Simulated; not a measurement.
# BH₇O₂Si₂: a spread of methods and bases, part 2 of 2

Gaussian basis; the settings change from run to run. Earlier steps stand in the parts before.

### Step 9. revPBE/def2-TZVPP

Set apart from the defaults: atoms shaken by 0.08 Å, a grid of angular degree 11, D4 dispersion, high accuracy.

in.yaml reads:

```yaml
crystal:
  periodic: [false, false, false]
  atoms:
    - {symbol: Si, position_ang: [-1.563891, 0.893998, 1.506351]}
    - {symbol: O, position_ang: [-0.475959, 0.298308, 0.560025]}
    - {symbol: B, position_ang: [0.880903, 0.575161, 0.257466]}
    - {symbol: O, position_ang: [1.366986, -0.178200, -0.693078]}
    - {symbol: Si, position_ang: [1.082072, -1.359015, -1.674126]}
    - {symbol: H, position_ang: [-0.902672, 2.058660, 2.236299]}
    - {symbol: H, position_ang: [-2.640753, 1.511018, 0.888353]}
    - {symbol: H, position_ang: [-2.006338, -0.031389, 2.456409]}
    - {symbol: H, position_ang: [1.327392, 1.484854, 0.566373]}
    - {symbol: H, position_ang: [-0.107813, -1.024735, -2.486899]}
    - {symbol: H, position_ang: [2.164520, -1.865571, -2.448621]}
    - {symbol: H, position_ang: [0.770942, -2.536716, -0.747207]}
basis:
  gaussian: {orbitals: def2-TZVPP, final_grid: {core_spheres: 5, valence_spheres: 4, degree: 11}}
hamiltonian: {xc: {name: revPBE}, dispersion: d4}
accuracy: high
```

On the command line:

```console
dft run in.yaml --threads 4 --pin off --events-out ev --progress --plain --max-ram 10444MiB
```

Output:

```text
Functional definition: revPBE
  name "revPBE"
  cite "Zhang & Yang, Phys. Rev. Lett. 80, 890 (1998) doi:10.1103/PhysRevLett.80.890"
  cite "Perdew, Burke & Ernzerhof, Phys. Rev. Lett. 77, 3865 (1996) doi:10.1103/PhysRevLett.77.3865"
  parameter kappa = 1.245
  parameter beta = 0.06672455060314922
  exchange = pbe_x(kappa = kappa, mu = beta*pi^2/3)
  correlation = pbe_c(beta = beta)
4854 factors; integrals over basis functions are off by at most 3.9e-8 eV
mean field evaluation 1: about -20629.5691 eV, gradient 8.0e1 eV
mean field evaluation 2: about -20589.9710 eV, gradient 1.6e2 eV
mean field evaluation 4: about -20639.8399 eV, gradient 9.4e0 eV
mean field evaluation 8: about -20639.9895 eV, gradient 1.2e0 eV
mean field evaluation 16: about -20639.9921 eV, gradient 4.3e-4 eV
mean field -20639.99212273 eV, -758.5057202212 hartree, gradient 3.8e-8 eV, S^2 0.000000; 0 other end points of the search recorded, 0 dependent functions left out
reference -20639.99213561 eV, -758.5057206947 hartree; 28, 28 occupied and 247, 247 virtual orbitals, 4854 factors
Total energy: -20640.74144035 eV, -758.5332571358 hartree
```

Run time: 12 s. Hardware: 4 threads of Arm Neoverse V2, shared host; peak memory 1.9 GiB.

### Step 10. r2SCAN0/cc-pVTZ

Set apart from the defaults: coordinates scaled by 1.25, the search for lower states set to light.

in.yaml reads:

```yaml
crystal:
  periodic: [false, false, false]
  atoms:
    - {symbol: Si, position_ang: [-1.917771, 1.175616, 1.866977]}
    - {symbol: O, position_ang: [-0.520082, 0.379594, 0.572421]}
    - {symbol: B, position_ang: [1.092551, 0.782289, 0.210263]}
    - {symbol: O, position_ang: [1.939397, -0.120288, -0.941825]}
    - {symbol: Si, position_ang: [1.303984, -1.743401, -2.064666]}
    - {symbol: H, position_ang: [-1.185985, 2.596898, 2.810999]}
    - {symbol: H, position_ang: [-3.369788, 1.754250, 0.871649]}
    - {symbol: H, position_ang: [-2.449913, -0.158807, 3.037191]}
    - {symbol: H, position_ang: [1.778366, 1.925779, 0.895573]}
    - {symbol: H, position_ang: [-0.147575, -1.275497, -3.121007]}
    - {symbol: H, position_ang: [2.732295, -2.227894, -3.138264]}
    - {symbol: H, position_ang: [0.840646, -3.157538, -0.956812]}
basis:
  gaussian: {orbitals: cc-pVTZ}
hamiltonian: {xc: {name: r2SCAN0}}
scf: {lower_state_search: light}
output: {forces: true}
```

Same command.

Output, shortened:

```text
Functional definition: r2SCAN0
  name "r2SCAN0"
  cite "Bursch, Neugebauer, Ehlert & Grimme, J. Chem. Phys. 156, 134105 (2022) doi:10.1063/5.0086040"
  cite "Furness, Kaplan, Ning, Perdew & Sun, J. Phys. Chem. Lett. 11, 8208 (2020) doi:10.1021/acs.jpclett.0c02405"
  cite "Furness, Kaplan, Ning, Perdew & Sun, J. Phys. Chem. Lett. 11, 9248 (2020) doi:10.1021/acs.jpclett.0c03077"
  parent r2scan
[...]
1534 factors; their error is unknown
[...]
mean field -20629.92640431 eV, -758.1358118922 hartree, gradient 2.1e-5 eV, S^2 0.000000; 0 other end points of the search recorded, 0 dependent functions left out
[...]
reference -20629.92641844 eV, -758.1358124113 hartree; 28, 28 occupied and 228, 228 virtual orbitals, 1534 factors
Total energy: -20629.92641844 eV, -758.1358124113 hartree
Atom 0 at    -1.917771     1.175616     1.866977 Å, force     1.237589    -0.290258    -0.791259 eV/Å
[...]
Atom 2 at     1.092551     0.782289     0.210263 Å, force    -1.334685    -1.796152    -0.967621 eV/Å
Atom 3 at     1.939397    -0.120288    -0.941825 Å, force    -4.168541     0.109646     1.927253 eV/Å
Atom 4 at     1.303984    -1.743401    -2.064666 Å, force     0.019247     0.969848     0.829295 eV/Å
Atom 5 at    -1.185985     2.596898     2.810999 Å, force    -1.259973    -2.520978    -1.690171 eV/Å
Atom 6 at    -3.369788     1.754250     0.871649 Å, force     2.666483    -1.088358     1.684867 eV/Å
Atom 7 at    -2.449913    -0.158807     3.037191 Å, force     1.031936     2.316282    -2.171257 eV/Å
Atom 8 at     1.778366     1.925779     0.895573 Å, force    -1.724460    -3.092413    -1.910104 eV/Å
Atom 9 at    -0.147575    -1.275497    -3.121007 Å, force     2.607673    -0.760207     1.907664 eV/Å
Atom 10 at     2.732295    -2.227894    -3.138264 Å, force    -2.483836     1.013433     2.016383 eV/Å
Atom 11 at     0.840646    -3.157538    -0.956812 Å, force     0.860484     2.567882    -1.918680 eV/Å
Dipole moment:    -0.310165    -0.015354     0.121575 e Å
```

It took 6 s on 4 threads of Arm Neoverse V2, shared host; peak memory 0.74 GiB.

Largest force 4.594 eV/Å, dipole 1.60 D.

### Step 11. The runs in one table

| level | charge | multiplicity | geometry | functions | energy (eV) | time |
| --- | --- | --- | --- | --- | --- | --- |
| PBEsol/STO-3G | 0 | 3 | relaxed | 40 | -20326.675 | 4.5 s |
| revPBE/cc-pVTZ | 0 | 1 | relaxed | 256 | -20641.856 | 2.6 s |
| r2SCAN50/6-31G* | 1 | 2 | shaken | 97 | -20623.892 | 14 s |
| PBE/aug-cc-pVDZ | 0 | 1 | shaken | 186 | -20626.792 | 2.2 s |
| RPBE/cc-pVTZ-DK | 1 | 2 | relaxed | 256 | -20671.154 | 52 s |
| RPBE/cc-pVDZ | 1 | 2 | relaxed, point charge | 113 | -20630.396 | 19 s |
| r2SCAN/aug-pcseg-2 | 0 | 3 | shaken | 399 | -20635.907 | 2.6 min |
| revPBE/def2-TZVPP | 0 | 1 | shaken | 275 | -20640.741 | 12 s |
| r2SCAN0/cc-pVTZ | 0 | 1 | scaled | 256 | -20629.926 | 6 s |

### Step 12. What came out

The summary covers parts 1 to 2.

```
quantity                        value
    runs                            9
quickest       PBE/aug-cc-pVDZ, 2.2 s
 slowest  r2SCAN/aug-pcseg-2, 2.6 min
```

The runs differ in state or geometry as well as level, so their energies can't be set against each other. r2SCAN/aug-pcseg-2 took 71 times as long as PBE/aug-cc-pVDZ. The jobs differ in tasks and options as well as level. At the PBE0-D4/def2-TZVP geometry and in the same state, runs without warnings or point charges leave forces up to 0.73 eV/Å (revPBE/cc-pVTZ), against 9.1 eV/Å where the atoms were moved.
